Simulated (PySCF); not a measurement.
# SeN (quartet) at other levels of theory, part 2 of 3

PySCF 2.14.0; each run moves one setting of the base script, with the edits that it forces. The steps go on from the part before.

### Step 5. Mn15 (UKS)

Edit 3 changes functional: none (Hartree–Fock) → mn15; SCF type: UHF → UKS; step after the SCF: mp2 → analyze.

The input, input.py:

```python
from pyscf import gto, dft

mol = gto.M(
    atom='Se 0 0 0; N 0 0 2.035',
    basis='crenbl',
    ecp={'Se': 'crenbl', 'N': 'crenbl'},
    charge=0,
    spin=3,
    verbose=4,
)
mf = dft.UKS(mol, xc='mn15')
mf.kernel()
mf.mulliken_pop()
mf.dip_moment()
print('orbital energies (hartree):', [e[max(0, n-3):n+3].round(4) for e, n in zip(mf.mo_energy, mol.nelec)])
```

Run with:

```
$ OMP_NUM_THREADS=1 python input.py
```

The log of the run:

```text
[... 20 set-up lines left out, the same as in an earlier log ...]
******** <class 'pyscf.dft.uks.UKS'> ********
method = UKS
[... 13 set-up lines left out, the same as in an earlier log ...]
XC library pyscf.dft.libxc version 7.0.0
    S. Lehtola, C. Steigemann, M. J.T. Oliveira, and M. A.L. Marques.,  SoftwareX 7, 1–5 (2018)
XC functionals = mn15
    H. S. Yu, X. He, S. L. Li, and D. G. Truhlar.,  Chem. Sci. 7, 5032-5051 (2016)
    H. S. Yu, X. He, S. L. Li, and D. G. Truhlar.,  Chem. Sci. 7, 5032-5051 (2016)
radial grids:
    Treutler-Ahlrichs [JCP 102, 346 (1995); DOI:10.1063/1.469408] (M4) radial grids
[... 1 set-up line left out, the same as in an earlier log ...]
becke partition: Becke, JCP 88, 2547 (1988); DOI:10.1063/1.454033
pruning grids: <function nwchem_prune>
grids dens level: 3
symmetrized grids: False
atomic radii adjust function: <function treutler_atomic_radii_adjust>
small_rho_cutoff = 0
[... 1 set-up line left out, the same as in an earlier log ...]
tot grids = 34328
init E= -140.128126399637
[... the frontier-level lines of each cycle are left out ...]

cycle= 1 E= -146.773683823391  delta_E= -6.65  |g|= 0.594  |ddm|= 1.62
cycle= 2 E= -146.798504062967  delta_E= -0.0248  |g|= 0.383  |ddm|= 0.314
cycle= 3 E= -146.811575003101  delta_E= -0.0131  |g|= 0.0695  |ddm|= 0.145
cycle= 4 E= -146.813503092693  delta_E= -0.00193  |g|= 0.047  |ddm|= 0.0961
cycle= 5 E= -146.81492232339  delta_E= -0.00142  |g|= 0.00769  |ddm|= 0.0482
cycle= 6 E= -146.815158349576  delta_E= -0.000236  |g|= 0.00422  |ddm|= 0.0318
cycle= 7 E= -146.815219925195  delta_E= -6.16e-05  |g|= 0.00106  |ddm|= 0.0211
cycle= 8 E= -146.81522487523  delta_E= -4.95e-06  |g|= 0.000406  |ddm|= 0.00634
cycle= 9 E= -146.815225470172  delta_E= -5.95e-07  |g|= 0.000145  |ddm|= 0.00216
cycle= 10 E= -146.8152255249  delta_E= -5.47e-08  |g|= 3.35e-05  |ddm|= 0.00092
cycle= 11 E= -146.815225525953  delta_E= -1.05e-09  |g|= 6.19e-06  |ddm|= 6.17e-05
cycle= 12 E= -146.81522552601  delta_E= -5.77e-11  |g|= 6.33e-07  |ddm|= 2.21e-05
Extra cycle  E= -146.815225526011  delta_E= -3.69e-13  |g|= 7.96e-07  |ddm|= 1.71e-06
converged SCF energy = -146.815225526011  <S^2> = 3.7735209  2S+1 = 4.0117432
 ** Mulliken pop       alpha | beta **
pop of  0 Se 4s       -0.16424 | -0.16465
pop of  0 Se 5s        0.72898 | 0.74041
pop of  0 Se 6s        0.42730 | 0.39545
pop of  0 Se 4px      -0.01778 | -0.00485
pop of  0 Se 4py      -0.01759 | -0.00768
pop of  0 Se 4pz      -0.00798 | -0.01071
pop of  0 Se 5px       0.54479 | 0.15323
pop of  0 Se 5py       0.53958 | 0.24258
pop of  0 Se 5pz       0.26451 | 0.34625
pop of  0 Se 6px       0.47516 | 0.16704
pop of  0 Se 6py       0.48018 | 0.26445
pop of  0 Se 6pz       0.12447 | 0.20424
pop of  0 Se 3dxy      0.01902 | 0.01911
pop of  0 Se 3dyz      0.01904 | 0.01906
pop of  0 Se 3dz^2     0.01902 | 0.01903
pop of  0 Se 3dxz      0.01902 | 0.01906
pop of  0 Se 3dx2-y2    0.01901 | 0.01911
pop of  0 Se 4dxy      0.20392 | 0.20461
pop of  0 Se 4dyz      0.20403 | 0.20420
pop of  0 Se 4dz^2     0.20380 | 0.20389
pop of  0 Se 4dxz      0.20391 | 0.20416
pop of  0 Se 4dx2-y2    0.20391 | 0.20460
pop of  0 Se 5dxy      0.49402 | 0.49627
pop of  0 Se 5dyz      0.49464 | 0.49523
pop of  0 Se 5dz^2     0.49440 | 0.49473
pop of  0 Se 5dxz      0.49439 | 0.49526
pop of  0 Se 5dx2-y2    0.49397 | 0.49623
pop of  0 Se 6dxy      0.28305 | 0.28002
pop of  0 Se 6dyz      0.28229 | 0.28141
pop of  0 Se 6dz^2     0.28216 | 0.28161
pop of  0 Se 6dxz      0.28268 | 0.28142
pop of  0 Se 6dx2-y2    0.28311 | 0.28006
pop of  1 N 2s       -0.02987 | -0.02986
pop of  1 N 3s        0.46498 | 0.48195
pop of  1 N 4s        0.22755 | 0.14798
pop of  1 N 5s        0.33902 | 0.40717
pop of  1 N 2px       0.02106 | 0.00091
pop of  1 N 2py       0.02093 | 0.00144
pop of  1 N 2pz       0.01144 | 0.00855
pop of  1 N 3px       0.20219 | 0.01117
pop of  1 N 3py       0.20188 | 0.01767
pop of  1 N 3pz       0.11284 | 0.08593
pop of  1 N 4px       0.44583 | 0.02540
pop of  1 N 4py       0.44609 | 0.04021
pop of  1 N 4pz       0.29220 | 0.20304
pop of  1 N 5px       0.32875 | 0.03435
pop of  1 N 5py       0.32893 | 0.05430
pop of  1 N 5pz       0.20941 | 0.18498
In total            12.00000 | 9.00000
 ** Mulliken atomic charges   ( Nelec_alpha | Nelec_beta ) **
charge of  0Se =      0.29842  (     8.37677      7.32481 )
charge of  1N =     -0.29842  (     3.62323      1.67519 )
Dipole moment(X, Y, Z, Debye): -0.00000,  0.00000, -2.00080
orbital energies (hartree): [array([-0.393 , -0.319 , -0.2911, -0.0519,  0.3166,  0.3963]), array([-0.6294, -0.3383, -0.3084, -0.1777, -0.0894, -0.0626])]
```

Run time: 4.6 s. Hardware: 1 thread of Arm Neoverse V1, shared host.

This run: E(SCF) = -146.815226 Eh, 12 cycles, ⟨S²⟩ = 3.774, μ = 2.00 D.

### Step 6. CASCI (ROHF)

Edit 4 changes step after the SCF: mp2 → casci; SCF type: UHF → ROHF; active space: none → 5 electrons in 6 orbitals.

The input, input.py:

```python
from pyscf import gto, scf, mcscf

mol = gto.M(
    atom='Se 0 0 0; N 0 0 2.035',
    basis='crenbl',
    ecp={'Se': 'crenbl', 'N': 'crenbl'},
    charge=0,
    spin=3,
    verbose=4,
)
mf = scf.ROHF(mol)
mf.kernel()
mc = mcscf.CASCI(mf, 6, 5)
mc.kernel()
mc.analyze()
mf.dip_moment()
print('orbital energies (hartree):', mf.mo_energy[..., max(0, mol.nelec[1]-3):mol.nelec[0]+3].round(4))
```

Run with:

```
$ OMP_NUM_THREADS=1 python input.py
```

The log of the run:

```text
[... 36 set-up lines left out, the same as in an earlier log ...]
init E= -133.803002212807
  HOMO = -0.189105664768371  LUMO = -0.0224454175973205  gap/eV = 4.53506
cycle= 1 E= -140.907384334053  delta_E= -7.1  |g|= 0.509  |ddm|= 1.75
  HOMO = -0.210030771625011  LUMO = 0.0431639863344744  gap/eV = 6.88978
cycle= 2 E= -140.942295125334  delta_E= -0.0349  |g|= 0.168  |ddm|= 0.342
  HOMO = -0.142378038782906  LUMO = 0.0917872999433862  gap/eV = 6.37196
cycle= 3 E= -140.954893799736  delta_E= -0.0126  |g|= 0.13  |ddm|= 0.218
  HOMO = -0.163975280094011  LUMO = 0.0855601195893425  gap/eV = 6.79020
cycle= 4 E= -140.961955625551  delta_E= -0.00706  |g|= 0.0272  |ddm|= 0.0969
  HOMO = -0.163811229989763  LUMO = 0.0835075762703044  gap/eV = 6.72989
cycle= 5 E= -140.96285450494  delta_E= -0.000899  |g|= 0.0127  |ddm|= 0.0574
  HOMO = -0.161763493731848  LUMO = 0.0840326974370367  gap/eV = 6.68846
cycle= 6 E= -140.962910481012  delta_E= -5.6e-05  |g|= 0.00604  |ddm|= 0.0217
  HOMO = -0.161932577248814  LUMO = 0.0836307451205212  gap/eV = 6.68212
cycle= 7 E= -140.962975060252  delta_E= -6.46e-05  |g|= 0.00118  |ddm|= 0.013
  HOMO = -0.161831884724354  LUMO = 0.083506336152988  gap/eV = 6.67599
cycle= 8 E= -140.962976161173  delta_E= -1.1e-06  |g|= 0.000435  |ddm|= 0.00275
  HOMO = -0.1617991760822  LUMO = 0.0835058566300879  gap/eV = 6.67509
cycle= 9 E= -140.962976419545  delta_E= -2.58e-07  |g|= 7.63e-05  |ddm|= 0.000654
  HOMO = -0.161794989222149  LUMO = 0.0835000897003426  gap/eV = 6.67482
cycle= 10 E= -140.962976428881  delta_E= -9.34e-09  |g|= 1.44e-05  |ddm|= 0.0002
  HOMO = -0.161795500326504  LUMO = 0.0834991434886492  gap/eV = 6.67481
cycle= 11 E= -140.962976429325  delta_E= -4.45e-10  |g|= 1.06e-06  |ddm|= 3.73e-05
  HOMO = -0.16179526465454  LUMO = 0.0834995761226871  gap/eV = 6.67481
Extra cycle  E= -140.962976429326  delta_E= -5.97e-13  |g|= 3.94e-07  |ddm|= 1.94e-06
converged SCF energy = -140.962976429326

******** <class 'pyscf.mcscf.casci.CASCI'> ********
CAS (4e+1e, 6o), ncore = 8, nvir = 34
natorb = False
canonicalization = True
sorting_mo_energy = False
******** <class 'pyscf.fci.direct_spin1.FCISolver'> ********
max. cycles = 200
conv_tol = 1e-08
davidson only = False
linear dependence = 1e-12
level shift = 0.001
max iter space = 12
nroots = 1
pspace_size = 400
spin = None
Density matrix diagonal elements [1.99759041e+00 9.99983605e-01 9.99924959e-01 9.99983594e-01
 2.34501484e-03 1.72412780e-04]
CASCI converged
CASCI E = -140.963679522775  E(CI) = -5.52060909581456  S^2 = 3.7500000
Natural occ [1.99759043e+00 9.99983606e-01 9.99983593e-01 9.99924946e-01
 2.35017847e-03 1.67249141e-04]
Natural orbital (expansion on meta-Lowdin AOs) in CAS space

WARN: Weak orthogonality for localized orbitals 1.9671190662422396e-09

               #1        #2        #3        #4        #5
0 Se 4s         -0.00000   0.00000   0.00000   0.00000  -0.12132
0 Se 5s         -0.00000   0.00000   0.00000   0.00000   0.13220
0 Se 6s          0.00000  -0.00000  -0.00000  -0.00000   0.07967
0 Se 4px         0.00000   0.00000  -0.00000  -0.00000   0.04082
0 Se 4py        -0.13135  -0.11459   0.15949   0.03142   0.00000
0 Se 4pz         0.18588  -0.08097   0.11270  -0.04446  -0.00000
0 Se 5px         0.00000  -0.00000  -0.00000  -0.00000   0.01337
0 Se 5py        -0.53840  -0.44480   0.65102   0.14260   0.00000
0 Se 5pz        -0.76195   0.31430  -0.46002   0.20181   0.00000
0 Se 6px         0.00000  -0.00000  -0.00000  -0.00000  -0.81654
0 Se 6py         0.00106  -0.01486   0.01274  -0.00375   0.00000
0 Se 6pz         0.00151   0.01050  -0.00900  -0.00531  -0.00000
0 Se 3dxy       -0.00000  -0.00000  -0.00000  -0.00000   0.00012
0 Se 3dyz       -0.00197   0.00234   0.00064  -0.00363   0.00000
0 Se 3dz^2      -0.00000   0.00000   0.00000  -0.00000   0.01325
0 Se 3dxz       -0.00139  -0.00331  -0.00090  -0.00256   0.00000
0 Se 3dx2-y2     0.00000  -0.00000  -0.00000  -0.00000  -0.00004
0 Se 4dxy        0.00000   0.00000  -0.00000  -0.00000  -0.00014
0 Se 4dyz        0.00001  -0.00085  -0.00133   0.00213  -0.00000
0 Se 4dz^2       0.00000   0.00000  -0.00000  -0.00000  -0.02838
0 Se 4dxz        0.00001   0.00120   0.00189   0.00150   0.00000
0 Se 4dx2-y2    -0.00000   0.00000  -0.00000   0.00000   0.00005
0 Se 5dxy        0.00000   0.00000  -0.00000  -0.00000   0.00015
0 Se 5dyz       -0.00011   0.00095   0.00136  -0.00225  -0.00000
0 Se 5dz^2       0.00000   0.00000  -0.00000  -0.00000   0.02860
0 Se 5dxz       -0.00008  -0.00135  -0.00193  -0.00159   0.00000
0 Se 5dx2-y2    -0.00000   0.00000  -0.00000   0.00000  -0.00005
0 Se 6dxy        0.00000   0.00000  -0.00000  -0.00000  -0.00019
0 Se 6dyz        0.00050  -0.00140  -0.00154   0.00284  -0.00000
0 Se 6dz^2       0.00000   0.00000  -0.00000  -0.00000  -0.03046
0 Se 6dxz        0.00036   0.00199   0.00217   0.00200   0.00000
0 Se 6dx2-y2    -0.00000   0.00000  -0.00000   0.00000   0.00007
1 N 2s          -0.00000   0.00000   0.00000   0.00000   0.03837
1 N 3s           0.00000  -0.00000  -0.00000  -0.00000  -0.16425
1 N 4s          -0.00000   0.00000   0.00000   0.00000  -0.10098
1 N 5s          -0.00000   0.00000  -0.00000   0.00000   0.02589
1 N 2px          0.14485   0.67181   0.46338   0.55818   0.00000
1 N 2py          0.20499  -0.47471  -0.32743   0.78994   0.00000
1 N 2pz          0.00000  -0.00000  -0.00000  -0.00000   0.49429
1 N 3px         -0.06424  -0.06355   0.04115  -0.00482  -0.00000
1 N 3py         -0.09091   0.04490  -0.02908  -0.00683  -0.00000
1 N 3pz         -0.00000   0.00000   0.00000   0.00000   0.04597
1 N 4px         -0.02591  -0.01807   0.03179   0.00897   0.00000
1 N 4py         -0.03666   0.01277  -0.02247   0.01270   0.00000
1 N 4pz         -0.00000   0.00000   0.00000   0.00000   0.06397
1 N 5px          0.01054   0.00809  -0.01073  -0.00226   0.00000
1 N 5py          0.01491  -0.00572   0.00758  -0.00320  -0.00000
1 N 5pz         -0.00000  -0.00000   0.00000  -0.00000  -0.01734
               #6
0 Se 4s          0.03207
0 Se 5s          0.57481
0 Se 6s          0.15021
0 Se 4px        -0.01602
0 Se 4py        -0.00000
0 Se 4pz        -0.00000
0 Se 5px         0.04122
0 Se 5py         0.00000
0 Se 5pz        -0.00000
0 Se 6px        -0.04900
0 Se 6py        -0.00000
0 Se 6pz         0.00000
0 Se 3dxy        0.00107
0 Se 3dyz        0.00000
0 Se 3dz^2       0.00009
0 Se 3dxz       -0.00000
0 Se 3dx2-y2    -0.00038
0 Se 4dxy       -0.00077
0 Se 4dyz        0.00000
0 Se 4dz^2      -0.00631
0 Se 4dxz        0.00000
0 Se 4dx2-y2     0.00027
0 Se 5dxy        0.00084
0 Se 5dyz        0.00000
0 Se 5dz^2       0.00606
0 Se 5dxz        0.00000
0 Se 5dx2-y2    -0.00030
0 Se 6dxy       -0.00113
0 Se 6dyz        0.00000
0 Se 6dz^2      -0.00545
0 Se 6dxz        0.00000
0 Se 6dx2-y2     0.00040
1 N 2s           0.00695
1 N 3s           0.71852
1 N 4s           0.31510
1 N 5s           0.05810
1 N 2px         -0.00000
1 N 2py          0.00000
1 N 2pz          0.02833
1 N 3px         -0.00000
1 N 3py         -0.00000
1 N 3pz          0.13951
1 N 4px         -0.00000
1 N 4py         -0.00000
1 N 4pz          0.04462
1 N 5px          0.00000
1 N 5py          0.00000
1 N 5pz         -0.01721
<mo_coeff-mcscf|mo_coeff-hf>  1      1        0.99999994
<mo_coeff-mcscf|mo_coeff-hf>  2      2        1.00000000
<mo_coeff-mcscf|mo_coeff-hf>  3      3        1.00000000
<mo_coeff-mcscf|mo_coeff-hf>  4      4        1.00000000
<mo_coeff-mcscf|mo_coeff-hf>  5      5        0.99999994
<mo_coeff-mcscf|mo_coeff-hf>  6      6        0.99999976
<mo_coeff-mcscf|mo_coeff-hf>  7      7        0.99999973
<mo_coeff-mcscf|mo_coeff-hf>  8      8        0.99999996
<mo_coeff-mcscf|mo_coeff-hf>  9      9        1.00000000
<mo_coeff-mcscf|mo_coeff-hf>  10     10       1.00000000
<mo_coeff-mcscf|mo_coeff-hf>  11     11       1.00000000
<mo_coeff-mcscf|mo_coeff-hf>  12     12       1.00000000
<mo_coeff-mcscf|mo_coeff-hf>  13     13       1.00000000
<mo_coeff-mcscf|mo_coeff-hf>  14     14       1.00000000
<mo_coeff-mcscf|mo_coeff-hf>  15     15       0.99999984
<mo_coeff-mcscf|mo_coeff-hf>  16     16       0.99999998
<mo_coeff-mcscf|mo_coeff-hf>  17     17       0.99999997
<mo_coeff-mcscf|mo_coeff-hf>  18     18       0.99999984
<mo_coeff-mcscf|mo_coeff-hf>  19     19       0.99999998
<mo_coeff-mcscf|mo_coeff-hf>  20     20       0.99999997
<mo_coeff-mcscf|mo_coeff-hf>  21     21       0.99999998
<mo_coeff-mcscf|mo_coeff-hf>  22     22       1.00000000
<mo_coeff-mcscf|mo_coeff-hf>  23     23       0.99999703
<mo_coeff-mcscf|mo_coeff-hf>  24     24       0.99999739
<mo_coeff-mcscf|mo_coeff-hf>  25     25       0.99998864
<mo_coeff-mcscf|mo_coeff-hf>  26     26       1.00000000
<mo_coeff-mcscf|mo_coeff-hf>  27     27       0.99998853
<mo_coeff-mcscf|mo_coeff-hf>  28     28       0.99999703
<mo_coeff-mcscf|mo_coeff-hf>  29     29       0.99999740
<mo_coeff-mcscf|mo_coeff-hf>  30     30       0.99999980
<mo_coeff-mcscf|mo_coeff-hf>  31     31       1.00000000
<mo_coeff-mcscf|mo_coeff-hf>  32     32       1.00000000
<mo_coeff-mcscf|mo_coeff-hf>  33     33       1.00000000
<mo_coeff-mcscf|mo_coeff-hf>  34     34       0.99999999
<mo_coeff-mcscf|mo_coeff-hf>  35     35       1.00000000
<mo_coeff-mcscf|mo_coeff-hf>  36     36       1.00000000
<mo_coeff-mcscf|mo_coeff-hf>  37     37       0.99999999
<mo_coeff-mcscf|mo_coeff-hf>  38     38       1.00000000
<mo_coeff-mcscf|mo_coeff-hf>  39     39       0.99999990
<mo_coeff-mcscf|mo_coeff-hf>  40     40       1.00000000
<mo_coeff-mcscf|mo_coeff-hf>  41     41       1.00000000
<mo_coeff-mcscf|mo_coeff-hf>  42     42       0.99999990
<mo_coeff-mcscf|mo_coeff-hf>  43     43       1.00000000
<mo_coeff-mcscf|mo_coeff-hf>  44     44       1.00000000
<mo_coeff-mcscf|mo_coeff-hf>  45     45       0.99999997
<mo_coeff-mcscf|mo_coeff-hf>  46     46       1.00000000
<mo_coeff-mcscf|mo_coeff-hf>  47     47       1.00000000
<mo_coeff-mcscf|mo_coeff-hf>  48     48       0.99999997
** Largest CI components **
  [alpha occ-orbitals] [beta occ-orbitals]            CI coefficient
  [0 1 2 3]            [0]                             0.999370400432

WARN: Weak orthogonality for localized orbitals 1.9671190662422396e-09

 ** Mulliken pop on meta-lowdin orthogonal AOs  **
 ** Mulliken pop  **
pop of  0 Se 4s           1.83957
pop of  0 Se 5s           0.01189
pop of  0 Se 6s           0.12045
pop of  0 Se 4px          0.00108
pop of  0 Se 4py          0.07403
pop of  0 Se 4pz          0.09026
pop of  0 Se 5px          0.05280
pop of  0 Se 5py          1.22105
pop of  0 Se 5pz          1.51086
pop of  0 Se 6px          0.47725
pop of  0 Se 6py          0.00041
pop of  0 Se 6pz          0.00024
pop of  0 Se 3dxy         1.99995
pop of  0 Se 3dyz         1.99985
pop of  0 Se 3dz^2        1.99913
pop of  0 Se 3dxz         1.99986
pop of  0 Se 3dx2-y2      1.99996
pop of  0 Se 4dxy         0.00001
pop of  0 Se 4dyz         0.00001
pop of  0 Se 4dz^2        0.00003
pop of  0 Se 4dxz         0.00001
pop of  0 Se 4dx2-y2      0.00001
pop of  0 Se 5dxy         0.00003
pop of  0 Se 5dyz         0.00004
pop of  0 Se 5dz^2        0.00005
pop of  0 Se 5dxz         0.00003
pop of  0 Se 5dx2-y2      0.00003
pop of  0 Se 6dxy         0.00000
pop of  0 Se 6dyz         0.00001
pop of  0 Se 6dz^2        0.00009
pop of  0 Se 6dxz         0.00001
pop of  0 Se 6dx2-y2      0.00000
pop of  1 N 2s            1.93347
pop of  1 N 3s            0.01537
pop of  1 N 4s            0.00292
pop of  1 N 5s            0.05467
pop of  1 N 2px           1.01952
pop of  1 N 2py           1.04048
pop of  1 N 2pz           1.42675
pop of  1 N 3px           0.01407
pop of  1 N 3py           0.01949
pop of  1 N 3pz           0.06540
pop of  1 N 4px           0.00276
pop of  1 N 4py           0.00352
pop of  1 N 4pz           0.00072
pop of  1 N 5px           0.00041
pop of  1 N 5py           0.00055
pop of  1 N 5pz           0.00088
 ** Mulliken atomic charges  **
charge of    0Se =      0.60098
charge of    1N =     -0.60098
Mulliken spin population analysis on meta-Lowdin AOs:

WARN: Weak orthogonality for localized orbitals 1.9671190662422396e-09

 ** Mulliken pop on meta-lowdin orthogonal AOs  **
 ** Mulliken pop  **
pop of  0 Se 4s           0.00000
pop of  0 Se 5s           0.00002
pop of  0 Se 6s           0.00000
pop of  0 Se 4px          0.00000
pop of  0 Se 4py          0.03955
pop of  0 Se 4pz          0.02123
pop of  0 Se 5px          0.00000
pop of  0 Se 5py          0.64195
pop of  0 Se 5pz          0.35103
pop of  0 Se 6px          0.00002
pop of  0 Se 6py          0.00040
pop of  0 Se 6pz          0.00022
pop of  0 Se 3dxy         0.00000
pop of  0 Se 3dyz         0.00002
pop of  0 Se 3dz^2        0.00000
pop of  0 Se 3dxz         0.00002
pop of  0 Se 3dx2-y2      0.00000
pop of  0 Se 4dxy         0.00000
pop of  0 Se 4dyz         0.00001
pop of  0 Se 4dz^2        0.00000
pop of  0 Se 4dxz         0.00001
pop of  0 Se 4dx2-y2      0.00000
pop of  0 Se 5dxy         0.00000
pop of  0 Se 5dyz         0.00001
pop of  0 Se 5dz^2        0.00000
pop of  0 Se 5dxz         0.00001
pop of  0 Se 5dx2-y2      0.00000
pop of  0 Se 6dxy         0.00000
pop of  0 Se 6dyz         0.00001
pop of  0 Se 6dz^2        0.00000
pop of  0 Se 6dxz         0.00001
pop of  0 Se 6dx2-y2      0.00000
pop of  1 N 2s            0.00000
pop of  1 N 3s            0.00002
pop of  1 N 4s            0.00000
pop of  1 N 5s            0.00000
pop of  1 N 2px           0.97764
pop of  1 N 2py           0.95662
pop of  1 N 2pz           0.00001
pop of  1 N 3px           0.00576
pop of  1 N 3py           0.00291
pop of  1 N 3pz           0.00000
pop of  1 N 4px           0.00142
pop of  1 N 4py           0.00083
pop of  1 N 4pz           0.00000
pop of  1 N 5px           0.00019
pop of  1 N 5py           0.00010
pop of  1 N 5pz           0.00000
 ** Mulliken atomic charges  **
charge of    0Se =     14.94549
charge of    1N =      3.05451
spop of 0 Se 4s         0.00000
spop of 0 Se 5s         0.00002
spop of 0 Se 6s         0.00000
spop of 0 Se 4px        0.00000
spop of 0 Se 4py        0.03955
spop of 0 Se 4pz        0.02123
spop of 0 Se 5px        0.00000
spop of 0 Se 5py        0.64195
spop of 0 Se 5pz        0.35103
spop of 0 Se 6px        0.00002
spop of 0 Se 6py        0.00040
spop of 0 Se 6pz        0.00022
spop of 0 Se 3dxy       0.00000
spop of 0 Se 3dyz       0.00002
spop of 0 Se 3dz^2      0.00000
spop of 0 Se 3dxz       0.00002
spop of 0 Se 3dx2-y2    0.00000
spop of 0 Se 4dxy       0.00000
spop of 0 Se 4dyz       0.00001
spop of 0 Se 4dz^2      0.00000
spop of 0 Se 4dxz       0.00001
spop of 0 Se 4dx2-y2    0.00000
spop of 0 Se 5dxy       0.00000
spop of 0 Se 5dyz       0.00001
spop of 0 Se 5dz^2      0.00000
spop of 0 Se 5dxz       0.00001
spop of 0 Se 5dx2-y2    0.00000
spop of 0 Se 6dxy       0.00000
spop of 0 Se 6dyz       0.00001
spop of 0 Se 6dz^2      0.00000
spop of 0 Se 6dxz       0.00001
spop of 0 Se 6dx2-y2    0.00000
spop of 1 N 2s          0.00000
spop of 1 N 3s          0.00002
spop of 1 N 4s          0.00000
spop of 1 N 5s          0.00000
spop of 1 N 2px         0.97764
spop of 1 N 2py         0.95662
spop of 1 N 2pz         0.00001
spop of 1 N 3px         0.00576
spop of 1 N 3py         0.00291
spop of 1 N 3pz         0.00000
spop of 1 N 4px         0.00142
spop of 1 N 4py         0.00083
spop of 1 N 4pz         0.00000
spop of 1 N 5px         0.00019
spop of 1 N 5py         0.00010
spop of 1 N 5pz         0.00000
Mulliken atomic spins:
spin of  0Se =      1.05451
spin of  1N =      1.94549
Dipole moment(X, Y, Z, Debye): -0.00000, -0.00000, -1.08094
orbital energies (hartree): [-0.8377 -0.4483 -0.3949 -0.2696 -0.1885 -0.1618  0.0835  0.4489  0.5545]
```

It took 1 s on 1 thread of Arm Neoverse V1, shared host.

Outcome: E(SCF) = -140.962976 Eh (+0.3361 eV from the base), 11 cycles, E(CAS) − E(SCF) = -0.00070 Eh, μ = 1.08 D (of the SCF density).

Natural occupations of the active orbitals: 2.00, 1.00, 1.00, 1.00, 0.00, 0.00. All lie within 0.1 of a whole number.

(Part 2 of 3 ends here.)
